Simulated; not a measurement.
# CaZrN: a trial structure relaxed

Aim: relax a trial structure of CaZrN and see where it ends.

Method: DFT PBE, scalar-relativistic, plane waves, PAW.

### Step 1. The starting structure

Symmetry: Pmmm, No. 47, orthorhombic system. Conventional cell: a = 3.581 Å, b = 3.618 Å, c = 3.694 Å, α = 90.00°, β = 90.00°, γ = 90.00°. Ca (site symmetry mmm) has 4 N at 2.55 Å as nearest neighbours. Zr (site symmetry mmm) has 2 N at 1.85 Å as nearest neighbours. Around N (site symmetry mmm) lie 2 Zr at 1.85 Å and 4 Ca at 2.55 Å.

As a file:

```
Ca Zr N
1.0
     3.58088    0.00000    0.00000
     0.00000    3.61814    0.00000
     0.00000    0.00000    3.69364
Ca Zr N
1 1 1
Cartesian
  0.0000 0.0000 0.0000
  1.7904 1.8091 1.8468
  1.7904 1.8091 0.0000
```

A structure generator made this guess: species swapped into a database cell of ErCoC (Pmmm, No. 47), with Ca on the Er sites, Zr on the Co sites and N on the C sites. The dimensions are guesses.

### Step 2. A first look at the guess

input.yaml reads:

```yaml
crystal:
  lattice:
    - [3.58088378, 0.0, 0.0]
    - [0.0, 3.61814355, 0.0]
    - [0.0, 0.0, 3.69363565]
  atoms:
    - { symbol: Ca, position: [0.0, 0.0, 0.0] }
    - { symbol: Zr, position: [0.5, 0.5, 0.5] }
    - { symbol: "N", position: [0.5, 0.5, 0.0] }
basis:
  ecutwfc: 420
kpoints:
  mp_grid: { grid: [6, 6, 6] }
hamiltonian:
  xc: pbe
scf:
  occupations: { method: gaussian, width: 0.1 }
  lower_state_search: "off"
output:
  forces: true
  stress: true
  eigenvalues: true
```

On the command line:

```sh
> dft run input.yaml --threads 1 --pin off --max-ram 2560MiB --backend cpu --events-out ev --progress --plain --runs-dir out
```

The program printed, cut to the lines that bear on the results:

```text
[...]
SCF converged after 9 iterations
Free energy (F): -6384.392706 eV
[...]
E sigma→0 (E₀):  -6384.384795 eV
Entropy (-TS):   -0.015822 eV (-5.274 meV/atom)
Fermi energy:    13.195679 eV
[...]
--- Forces (eV/Å), atoms counted from 1 ---
  atom   1  Ca     0.00000000     0.00000000     0.00000000
  atom   2  Zr    -0.00000000    -0.00000000     0.00000000
  atom   3  N     -0.00000000     0.00000000     0.00000000
[...]
--- Stress (GPa, compression-positive) ---
       12.093949      -0.000000      -0.000000
       -0.000000      11.843164       0.000000
       -0.000000       0.000000     104.335154
  P = ⅓ Tr σ = 42.7574 GPa (427.574 kbar)
--- Band table (eV; the first three rows and the last of 64) ---
  k-point 0: bands = ["-35.0985", "-26.9894", "-14.0716", "-13.1363", "-13.1230", "-8.0331", "-8.0256", "-8.0099", "-2.3819", "9.1760", "10.4652", "10.5086", "11.3291", "13.4001", "14.5567", "14.6432", "15.1724", "16.6817"]
[...]
```

It took 1.9 s on 1 thread of Intel Xeon 6975P-C (Granite Rapids), shared host; peak memory 0.4 GiB.

The probe gives pressure 42.8 GPa, largest force 0.00 eV/Å, gap on this mesh none (metal). A cheap, loose relaxation comes first.

### Step 3. A loose first relaxation

input.yaml: that of step 2 with these lines changed.

```diff
@@ -22 +22,6 @@
   eigenvalues: true
+relax:
+  adjacent_minimum: "off"
+  f_tol: 0.04
+  max_steps: 70
+  cell: { stress_tol: 0.4 }
```

On the command line:

```sh
> dft run input.yaml --threads 1 --pin off --max-ram 2560MiB --backend cpu --events-out ev --progress --plain --runs-dir out
```

The program printed:

```text
Warning: RAYON_NUM_THREADS=1 ignored (pool sized by the plan → 1); use --threads N
Engine: dft, x86_64-unknown-linux-gnu
Pseudopotentials: kind: paw
Pseudopotential: Ca, paw, valence charge 10, recommended cutoff 420 eV (normal), Ca.paw
Pseudopotential: Zr, paw, valence charge 12, recommended cutoff 420 eV (normal), Zr.paw
Pseudopotential: N, paw, valence charge 5, recommended cutoff 420 eV (normal), N.paw
Functional definition: PBE
  parameter kappa = 0.804
  parameter beta = 0.06672455060314922
  exchange = pbe_x(kappa = kappa, mu = beta*pi^2/3)
  correlation = pbe_c(beta = beta)
Crystal: 3 atoms, lattice volume = 47.855 Å³
Basis set: ecut = 420 eV, 931 PW (Γ), exchange–correlation on 48×50×50 points (8 copies of the dense FFT grid, shifted against one another)
Bands: 18, of which v1, the nominal top of the filled ones, is band 14 counted from 1 (13 counted from 0)
Symmetry: 8 space group operations
Space group: Pmmm (ITA 47), of the structure as read, at distance tolerance 3.6e-5 Å
k-points: 64 of 216
Non-local potential: Ca, projectors of the file, l = 0: 3, l = 1: 2, l = 2: 2
Non-local potential: Zr, projectors of the file, l = 0: 3, l = 1: 2, l = 2: 2, l = 3: 2
Non-local potential: N, projectors of the file, l = 0: 2, l = 1: 2, l = 2: 1
PAW form: soft (Blöchl's): semilocal exchange-correlation on the pseudo side does not see the compensation charge
PAW one-centre angular grid: Ca, 110 points (default); XC on 64 Gauss nodes
PAW one-centre angular grid: Zr, 590 points (default); XC on 64 Gauss nodes
PAW one-centre angular grid: N, 110 points (default); XC on 64 Gauss nodes
Initial density: superposition of atomic densities (neutral atoms: chi_scale 0, normalization atom), corrected by the library's trained network
Initial wavefunctions: pseudopotential atomic-orbital guess
Functional: x = pbe(κ = 0.804, μ = 0.2195149727645171), c = pbe(β = 0.06672455060314922)
SCF iter   1: F=—  HF=-6384.411269 eV  |F-HF|=—  |Δ(HF+E_count)|=         —  Δρ=1.33e-2  dr2=7.55e-2  ethr=1.77e-3  ⟨swp⟩=6.5  Hψ=6574  notcnv=0
preconditioner: auto → Kerker (q_TF=auto, 2.480 Å⁻¹)  [metal: Δε(μ)=0.027 eV  Ē_g=13.349 eV  σ=0.100 eV  W_gap=0.15  n_scr=18 (ndim 8)  ℏωp=22.1 eV  f_vac=0.000  D(μ)=2.51/eV (n_scr^D=26)]
SCF iter   2: F=—  HF=-6384.396075 eV  |F-HF|=—  |Δ(HF+E_count)|=   1.52e-2  Δρ=6.56e-3  dr2=1.68e-2  ethr=2.80e-4  ⟨swp⟩=1.0  Hψ=1667  notcnv=0  defer=1
SCF iter   3: F=—  HF=-6384.393439 eV  |F-HF|=—  |Δ(HF+E_count)|=   2.64e-3  Δρ=3.29e-3  dr2=4.82e-3  ethr=6.23e-5  ⟨swp⟩=2.5  Hψ=1912  notcnv=0  defer=1
SCF iter   4: F=—  HF=-6384.393296 eV  |F-HF|=—  |Δ(HF+E_count)|=   1.43e-4  Δρ=2.22e-3  dr2=2.31e-3  ethr=1.78e-5  ⟨swp⟩=2.0  Hψ=1423  notcnv=0  defer=1
SCF iter   5: F=—  HF=-6384.392948 eV  |F-HF|=—  |Δ(HF+E_count)|=   3.47e-4  Δρ=7.25e-4  dr2=2.44e-4  ethr=8.56e-6  ⟨swp⟩=1.0  Hψ=1152  notcnv=0  defer=1
SCF iter   6: F=—  HF=-6384.392906 eV  |F-HF|=—  |Δ(HF+E_count)|=   4.25e-5  Δρ=1.18e-4  dr2=7.59e-6  ethr=9.03e-7  ⟨swp⟩=2.2  Hψ=1462  notcnv=0  defer=1
SCF iter   7: F=—  HF=-6384.392706 eV  |F-HF|=—  |Δ(HF+E_count)|=   2.00e-4  Δρ=3.43e-5  dr2=6.86e-7  ethr=2.81e-8  ⟨swp⟩=2.0  Hψ=1741  notcnv=0  defer=3
SCF iter   8: F=—  HF=-6384.392706 eV  |F-HF|=—  |Δ(HF+E_count)|=   7.64e-8  Δρ=1.61e-5  dr2=1.44e-7  ethr=3.70e-10  ⟨swp⟩=4.9  Hψ=4662  notcnv=0
SCF iter   9: F=-6384.392706 eV  HF=-6384.392706 eV  |F-HF|=5.05e-9  |Δ(HF+E_count)|=   1.91e-8  Δρ=3.85e-6  dr2=6.59e-9  ethr=3.70e-10  ⟨swp⟩=3.9  Hψ=3273  notcnv=0
SCF 1 converged in 9 iterations: F = -6384.392706 eV  dr2 = 6.59e-9
relax step   1: F+E_penalty+E_count = -6384.39270568 eV  Δ(F+E_penalty+E_count) = +0.000e0 eV  max|allowed force component| = 1.735e-29 eV/Å  Δτ_max = 0.0000 Å  P = +42.757 GPa  Ω = 47.855 Å³  (9 SCF iters, dr2 threshold 1.00e-7 eV, accepted)
Crystal: 3 atoms, lattice volume = 51.027 Å³
Basis set: ecut = 420 eV, 997 PW (Γ), exchange–correlation on 48×50×50 points (8 copies of the dense FFT grid, shifted against one another)
Initial density: handed on by an earlier stage of this run
Initial wavefunctions: those handed on with the density
iter 1 solved again at ethr=2.31e-4 eV; its pass at ethr=3.10e-3 eV (dr2=6.24e-2 eV) is discarded
SCF iter   1: F=—  HF=-6385.731739 eV  |F-HF|=—  |Δ(HF+E_count)|=         —  Δρ=1.31e-2  dr2=6.20e-2  ethr=2.31e-4  ⟨swp⟩=1.0  Hψ=7497  notcnv=0
preconditioner: auto → Kerker (q_TF=auto, 2.454 Å⁻¹)  [metal: Δε(μ)=0.038 eV  Ē_g=7.226 eV  σ=0.100 eV  W_gap=0.21  n_scr=18 (ndim 8)  ℏωp=17.2 eV  f_vac=0.000  D(μ)=3.12/eV (n_scr^D=28)]
SCF iter   2: F=—  HF=-6385.720330 eV  |F-HF|=—  |Δ(HF+E_count)|=   1.14e-2  Δρ=7.35e-3  dr2=2.50e-2  ethr=2.30e-4  ⟨swp⟩=1.0  Hψ=1152  notcnv=0
SCF iter   3: F=—  HF=-6385.712916 eV  |F-HF|=—  |Δ(HF+E_count)|=   7.41e-3  Δρ=1.71e-3  dr2=2.91e-3  ethr=9.27e-5  ⟨swp⟩=2.6  Hψ=1875  notcnv=0
SCF iter   4: F=—  HF=-6385.712384 eV  |F-HF|=—  |Δ(HF+E_count)|=   5.32e-4  Δρ=1.01e-3  dr2=5.28e-4  ethr=1.08e-5  ⟨swp⟩=2.0  Hψ=1440  notcnv=0
SCF iter   5: F=—  HF=-6385.712247 eV  |F-HF|=—  |Δ(HF+E_count)|=   1.37e-4  Δρ=1.72e-4  dr2=2.36e-5  ethr=1.95e-6  ⟨swp⟩=2.0  Hψ=1524  notcnv=0
SCF iter   6: F=—  HF=-6385.711957 eV  |F-HF|=—  |Δ(HF+E_count)|=   2.90e-4  Δρ=3.70e-5  dr2=7.53e-7  ethr=8.76e-8  ⟨swp⟩=2.2  Hψ=1686  notcnv=0
SCF iter   7: F=-6385.711957 eV  HF=-6385.711957 eV  |F-HF|=1.46e-9  |Δ(HF+E_count)|=   1.67e-7  Δρ=6.17e-6  dr2=1.77e-8  ethr=1.11e-9  ⟨swp⟩=5.2  Hψ=4880  notcnv=0
SCF 2 converged in 7 iterations: F = -6385.711957 eV  dr2 = 1.77e-8
relax step   2: F+E_penalty+E_count = -6385.71195743 eV  Δ(F+E_penalty+E_count) = -1.319e0 eV  max|allowed force component| = 1.841e-30 eV/Å  Δτ_max = 0.0000 Å  P = +27.153 GPa  Ω = 51.027 Å³  energy of the carried Pulay correction = -4.717e-3 eV  (7 SCF iters, dr2 threshold 3.00e-7 eV, accepted)
Crystal: 3 atoms, lattice volume = 53.576 Å³
Basis set: ecut = 420 eV, 1013 PW (Γ), exchange–correlation on 48×50×50 points (8 copies of the dense FFT grid, shifted against one another)
iter 1 solved again at ethr=4.15e-4 eV; its pass at ethr=3.10e-3 eV (dr2=1.12e-1 eV) is discarded
SCF iter   1: F=—  HF=-6386.501372 eV  |F-HF|=—  |Δ(HF+E_count)|=         —  Δρ=1.42e-2  dr2=1.13e-1  ethr=4.15e-4  ⟨swp⟩=1.0  Hψ=7706  notcnv=0
preconditioner: auto → Kerker (q_TF=auto, 2.434 Å⁻¹)  [metal: Δε(μ)=0.020 eV  Ē_g=6.807 eV  σ=0.100 eV  W_gap=0.11  n_scr=14 (ndim 8)  ℏωp=16.8 eV  f_vac=0.000  D(μ)=3.28/eV (n_scr^D=28)]
SCF iter   2: F=—  HF=-6386.477829 eV  |F-HF|=—  |Δ(HF+E_count)|=   2.35e-2  Δρ=3.33e-3  dr2=4.77e-3  ethr=4.15e-4  ⟨swp⟩=2.0  Hψ=1726  notcnv=0
SCF iter   3: F=—  HF=-6386.476796 eV  |F-HF|=—  |Δ(HF+E_count)|=   1.03e-3  Δρ=1.76e-3  dr2=1.42e-3  ethr=1.77e-5  ⟨swp⟩=1.4  Hψ=1572  notcnv=0
SCF iter   4: F=—  HF=-6386.476447 eV  |F-HF|=—  |Δ(HF+E_count)|=   3.49e-4  Δρ=5.95e-4  dr2=1.83e-4  ethr=5.27e-6  ⟨swp⟩=2.4  Hψ=1847  notcnv=0
SCF iter   5: F=—  HF=-6386.476249 eV  |F-HF|=—  |Δ(HF+E_count)|=   1.98e-4  Δρ=1.11e-4  dr2=6.95e-6  ethr=6.79e-7  ⟨swp⟩=2.0  Hψ=1504  notcnv=0
SCF iter   6: F=-6386.476248 eV  HF=-6386.476248 eV  |F-HF|=2.94e-8  |Δ(HF+E_count)|=   1.04e-6  Δρ=1.34e-5  dr2=1.49e-7  ethr=1.11e-9  ⟨swp⟩=4.0  Hψ=5325  notcnv=0
SCF 3 converged in 6 iterations: F = -6386.476248 eV  dr2 = 1.49e-7
relax step   3: F+E_penalty+E_count = -6386.47624772 eV  Δ(F+E_penalty+E_count) = -7.643e-1 eV  max|allowed force component| = 1.315e-30 eV/Å  Δτ_max = 0.0000 Å  P = +12.922 GPa  Ω = 53.576 Å³  energy of the carried Pulay correction = -8.502e-3 eV  (6 SCF iters, dr2 threshold 3.00e-7 eV, accepted)
[... 12 lines left out ...]
relax step   4: F+E_penalty+E_count = -6386.77650746 eV  Δ(F+E_penalty+E_count) = -3.003e-1 eV  max|allowed force component| = 4.799e-30 eV/Å  Δτ_max = 0.0000 Å  P = +3.233 GPa  Ω = 55.671 Å³  energy of the carried Pulay correction = -1.163e-2 eV  (6 SCF iters, dr2 threshold 3.00e-7 eV, accepted)
[... 11 lines left out ...]
relax step   5: F+E_penalty+E_count = -6386.81096244 eV  Δ(F+E_penalty+E_count) = -3.445e-2 eV  max|allowed force component| = 4.207e-30 eV/Å  Δτ_max = 0.0000 Å  P = -0.327 GPa  Ω = 56.171 Å³  energy of the carried Pulay correction = -1.266e-2 eV  (6 SCF iters, dr2 threshold 3.00e-7 eV, accepted)
[... 8 lines left out ...]
relax step   6: F+E_penalty+E_count = -6386.81144347 eV  Δ(F+E_penalty+E_count) = -4.810e-4 eV  max|allowed force component| = 3.155e-30 eV/Å  Δτ_max = 0.0000 Å  P = +0.037 GPa  Ω = 56.076 Å³  energy of the carried Pulay correction = -1.251e-2 eV  (4 SCF iters, dr2 threshold 3.00e-7 eV, accepted)
[... 11 lines left out ...]
relax step   7: F+E_penalty+E_count = -6386.87050245 eV  Δ(F+E_penalty+E_count) = -5.906e-2 eV  max|allowed force component| = 4.076e-30 eV/Å  Δτ_max = 0.0000 Å  P = +0.997 GPa  Ω = 56.076 Å³  stress off target by 2.15e0 GPa  SCF on the basis re-selected at this cell (its energy is not comparable with the rows above)  (6 SCF iters)
[... 10 lines left out ...]
relax step   8: F+E_penalty+E_count = -6386.87218933 eV  Δ(F+E_penalty+E_count) = -1.687e-3 eV  max|allowed force component| = 3.090e-30 eV/Å  Δτ_max = 0.0000 Å  P = +0.088 GPa  Ω = 56.431 Å³  energy of the carried Pulay correction = -3.747e-4 eV  (5 SCF iters, dr2 threshold 3.00e-7 eV, accepted)
iter 1 solved again at ethr=1.29e-6 eV; its pass at ethr=3.10e-3 eV (dr2=3.48e-4 eV) is discarded
SCF iter   1: F=—  HF=-6386.872569 eV  |F-HF|=—  |Δ(HF+E_count)|=         —  Δρ=2.73e-5  dr2=6.73e-8  ethr=1.29e-6  ⟨swp⟩=2.0  Hψ=9008  notcnv=0
eigensolver tolerance schedule: the retry pair's looser diagonalisation over-reported the residual by 5174.01 of it (diagonalisation noise at an unbounded share of the residual, at the tolerance the schedule requests for it); recorded, not acted on — ethr = c·dr2/N_el stays at c = 1.0e-1
preconditioner: auto → Kerker (q_TF=auto, 2.413 Å⁻¹)  [metal: Δε(μ)=0.014 eV  Ē_g=6.600 eV  σ=0.100 eV  W_gap=0.08  n_scr=14 (ndim 8)  ℏωp=16.4 eV  f_vac=0.000  D(μ)=3.42/eV (n_scr^D=28)]
SCF iter   2: F=—  HF=-6386.872612 eV  |F-HF|=—  |Δ(HF+E_count)|=   4.29e-5  Δρ=1.50e-5  dr2=2.83e-8  ethr=2.49e-10  ⟨swp⟩=2.4  Hψ=2105  notcnv=0
SCF iter   3: F=—  HF=-6386.872612 eV  |F-HF|=—  |Δ(HF+E_count)|=   1.43e-7  Δρ=3.83e-6  dr2=4.40e-9  ethr=1.05e-10  ⟨swp⟩=2.0  Hψ=1423  notcnv=0
SCF iter   4: F=-6386.872612 eV  HF=-6386.872612 eV  |F-HF|=3.88e-10  |Δ(HF+E_count)|=   5.27e-9  Δρ=1.24e-6  dr2=5.94e-10  ethr=7.11e-12  ⟨swp⟩=4.1  Hψ=3614  notcnv=0
SCF 9 converged in 4 iterations: F = -6386.872612 eV  dr2 = 5.94e-10
relax step   9: F+E_penalty+E_count = -6386.87261237 eV  Δ(F+E_penalty+E_count) = -4.230e-4 eV  max|allowed force component| = 5.325e-30 eV/Å  Δτ_max = 0.0000 Å  P = +0.089 GPa  Ω = 56.431 Å³  stress off target by 1.51e-1 GPa  SCF on the basis re-selected at this cell (its energy is not comparable with the rows above)  (4 SCF iters)
basis re-selected at this cell: Δ(F+E_penalty+E_count) = -4.230e-4 eV, ΔP = +0.001 GPa vs the last step (what re-selecting the basis moved, of the pressure what is left beyond the Pulay correction that the steps carried, after the strain that the cell walked since its last selection, with what the two solves' SCF thresholds leave and, on support functions, any second-order correction that the steps lacked; it is no measure of the basis error at this ecutwfc). This SCF's stress stands 1.51e-1 GPa from its target on what of the cell is left free (relax.cell.stress_tol is 4.00e-1 GPa) and its largest allowed force component is 5.32e-30 eV/Å (relax.f_tol is 4.00e-2 eV/Å): within both
SCF converged after 4 iterations
Free energy (F): -6386.872612 eV
Harris-Foulkes:  -6386.872612 eV  (|F-HF|=3.88e-10)
Internal energy: -6386.855532 eV  (E = F + TS)
E sigma→0 (E₀):  -6386.864072 eV
Entropy (-TS):   -0.017081 eV (-5.694 meV/atom)
Fermi energy:    10.699903 eV
--- Per-component energies (eV) ---
  E_band       = -226.635642
  E_kinetic    = 741.284079
  E_local      = -1555.478413  (includes V_loc(G=0)·N_el)
  E_nonlocal   = 188.924588
  E_hartree    = 500.483925
  E_xc         = -359.448606
  E_vxc        = -439.080457  (∫ρ·V_xc dr)
  E_paw        = -3939.027532  (= ΣΔE_a)
  E_vpaw       = -163.253479  (= ΣTr[D̂ρ^β])
  E_aug_tail   = 0.000111  (compensation charges beyond the density's cutoff)
  E_ewald      = -1963.593684
  E_smearing   = -0.017081  (= −TS)
  E_closure    = 0.000000  (closes the sum)
  Σ components = -6386.872612   (vs F -6386.872612, Δ=0.00e0)
--- Forces (eV/Å), atoms counted from 1 ---
  atom   1  Ca    -0.00000000     0.00000000     0.00000000
  atom   2  Zr     0.00000000     0.00000000     0.00000000
  atom   3  N     -0.00000000     0.00000000     0.00000000
  max |Σ_I F_I| component: 3.16e-30 eV/Å
--- Stress (GPa, compression-positive) ---
        0.060463       0.000000      -0.000000
        0.000000       0.054966       0.000000
       -0.000000       0.000000       0.151073
  P = ⅓ Tr σ = 0.0888 GPa (0.888 kbar)
--- Band table (eV; the first three rows and the last of 64) ---
  k-point 0: bands = ["-38.2608", "-29.4046", "-16.3481", "-16.2523", "-16.2522", "-10.5484", "-10.3609", "-10.3609", "-3.1581", "7.1221", "9.1421", "9.2602", "9.2610", "9.5437", "12.1397", "12.1411", "13.1613", "14.2040"]
  k-point 1: bands = ["-38.2605", "-29.4046", "-16.3683", "-16.2509", "-16.2507", "-10.5621", "-10.3623", "-10.3622", "-2.9346", "7.2507", "8.3349", "8.9605", "8.9613", "9.6643", "12.6883", "12.6896", "13.2273", "13.8349"]
  k-point 2: bands = ["-38.2597", "-29.4046", "-16.4082", "-16.2480", "-16.2478", "-10.5889", "-10.3649", "-10.3648", "-2.4363", "6.6839", "7.8638", "8.5232", "8.5241", "9.9580", "13.1144", "13.3750", "13.7779", "13.7791"]
  k-point 63: bands = ["-38.2383", "-29.3718", "-16.3946", "-16.3938", "-16.3936", "-10.5546", "-10.5498", "-10.5495", "-1.9046", "6.4610", "7.1929", "7.1935", "9.6721", "11.7815", "11.7821", "14.2470", "14.2473", "14.4454"]
--- Relaxed structure (7 steps of the walk, 7 accepted, 2 SCFs on fresh bases) ---
  F+E_penalty+E_count = -6386.87261237 eV   max|allowed force component| = 5.325e-30 eV/Å   (the final SCF, on the basis selected at the relaxed cell)
  cell:  # Å, volume = 56.4308 Å³
    - [3.604492711274756, -1.09153719043954e-31, -4.715668610426205e-32]
    - [-1.102894840439067e-31, 3.6050661087234914, 3.456751110640655e-17]
    - [-4.8641516349509093e-32, 3.528875778143026e-17, 4.342691695986696]
  atoms:
    - { symbol: Ca, position: [1.5319235811214573e-36, 1.628337852456066e-85, 0.0] }
    - { symbol: Zr, position: [0.5, 0.5, 0.5] }
    - { symbol: N, position: [0.5, 0.5, 7.703719777548943e-34] }
```

Run time: 17 s. Hardware: 1 thread of Intel Xeon 6975P-C (Granite Rapids), shared host; peak memory 0.42 GiB.

Step by step:

```csv
step,E - E(step 1) (eV/cell),largest force component (eV/Å),pressure (GPa),volume (Å³)
1,0.0000,0.0000,42.76,47.86
2,-1.3193,0.0000,27.15,51.03
3,-2.0835,0.0000,12.92,53.58
4,-2.3838,0.0000,3.23,55.67
5,-2.4183,0.0000,-0.33,56.17
6,-2.4187,0.0000,0.04,56.08
7,-2.4778,0.0000,1.00,56.08
8,-2.4795,0.0000,0.09,56.43
9,-2.4799,0.0000,0.09,56.43
```

Step 1 is the start. Steps 7, 9 each repeat the geometry before them on a plane-wave basis chosen anew, so the energy can jump there without any move.

|  | before | after | change |
| --- | --- | --- | --- |
| a (Å) | 3.581 | 3.604 | +0.7 % |
| b (Å) | 3.618 | 3.605 | -0.4 % |
| c (Å) | 3.694 | 4.343 | +17.6 % |
| volume (Å³/atom) | 15.95 | 18.81 | +17.9 % |
| shortest distance (Å) | 1.847 | 2.171 | +17.6 % |
| space group (0.01 Å) | Pmmm | P4/mmm | changed |

### Step 4. Spin check on a coarse mesh

input.yaml reads:

```yaml
crystal:
  lattice:
    - [3.60477941, 0.0, 0.0]
    - [0.0, 3.60477941, 0.0]
    - [0.0, 0.0, 4.342691696]
  atoms:
    - { symbol: Ca, position: [0.0, 0.0, 0.0] }
    - { symbol: Zr, position: [0.5, 0.5, 0.5], spin: 1.0 }
    - { symbol: "N", position: [0.5, 0.5, 0.0] }
basis:
  ecutwfc: 420
kpoints:
  mp_grid: { grid: [6, 6, 4] }
hamiltonian:
  xc: pbe
scf:
  occupations: { method: gaussian, width: 0.1 }
  lower_state_search: "off"
output:
  forces: true
  stress: true
  eigenvalues: true
  populations: true
magnetization:
  spin_polarized: true
```

On the command line:

```sh
> dft run input.yaml --threads 1 --pin off --max-ram 2560MiB --backend cpu --events-out ev --progress --plain --runs-dir out
```

The program printed, cut to the lines that bear on the results:

```text
[...]
SCF converged after 19 iterations
Magnetization: -0.0002 μB (13.4999 up, 13.5001 down)
Absolute magnetization: 0.0002 μB (∫|ρ↑−ρ↓|, with the PAW one-centre terms)
Spin contamination: 0.0000 ħ² per cell (⟨S²⟩ above its minimum at these occupations)
Per-site moments (μB) at R_I (Å): [(-7.815401454530853e-6, 1.051447635765715), (-4.143508568301168e-5, 0.8956801623000001), (6.5358114709327235e-6, 0.8956801623000001)]
Free energy (F): -6386.877153 eV
[...]
E sigma→0 (E₀):  -6386.869567 eV
Entropy (-TS):   -0.015173 eV (-5.058 meV/atom)
Fermi energy:    10.683652 eV
[...]
--- Forces (eV/Å), atoms counted from 1 ---
  atom   1  Ca    -0.00000000     0.00000000     0.00000000
  atom   2  Zr     0.00000000    -0.00000000    -0.00000000
  atom   3  N     -0.00000000    -0.00000000    -0.00000000
[...]
--- Stress (GPa, compression-positive) ---
       -0.183107       0.000000      -0.000000
        0.000000      -0.183107      -0.000000
       -0.000000      -0.000000       0.299323
  P = ⅓ Tr σ = -0.0223 GPa (-0.223 kbar)
--- Band table (eV; the first three rows and the last of 60) ---
  k-point 0 ↑: bands = ["-38.2636", "-29.3948", "-16.3456", "-16.2578", "-16.2578", "-10.5405", "-10.3508", "-10.3508", "-3.1520", "7.1154", "9.1467", "9.2672", "9.2672", "9.5393", "12.1404", "12.1404", "13.1556", "14.2099"]
[...]
--- Löwdin populations: 3 sites ---
  site symbol       q [e]    m [muB]
     0     Ca      8.5028    -0.0000
     1     Zr     11.9166    -0.0001
     2      N      6.1472     0.0000
  spilling = 0.016053 (of n_electrons = 27.000000)
```

Wall time 4.8 s (1 thread of Intel Xeon 6975P-C (Granite Rapids), shared host); peak memory 0.41 GiB.

Per atom:

| atom | Löwdin electrons |
| --- | --- |
| Ca1 | 8.50 |
| Zr2 | 11.92 |
| N3 | 6.15 |

The Löwdin counts miss 0.43 of the 27 electrons, which the atomic orbitals do not span, so they are no charges.

The same cell is solved with trial moments on Zr. The largest site moment that stays is 0.00 μB and the cell's total 0.00 μB. The workflow keeps spin only above 0.25 μB on a site, so the next run goes without spin.

(Continued in part 2 of 2.)
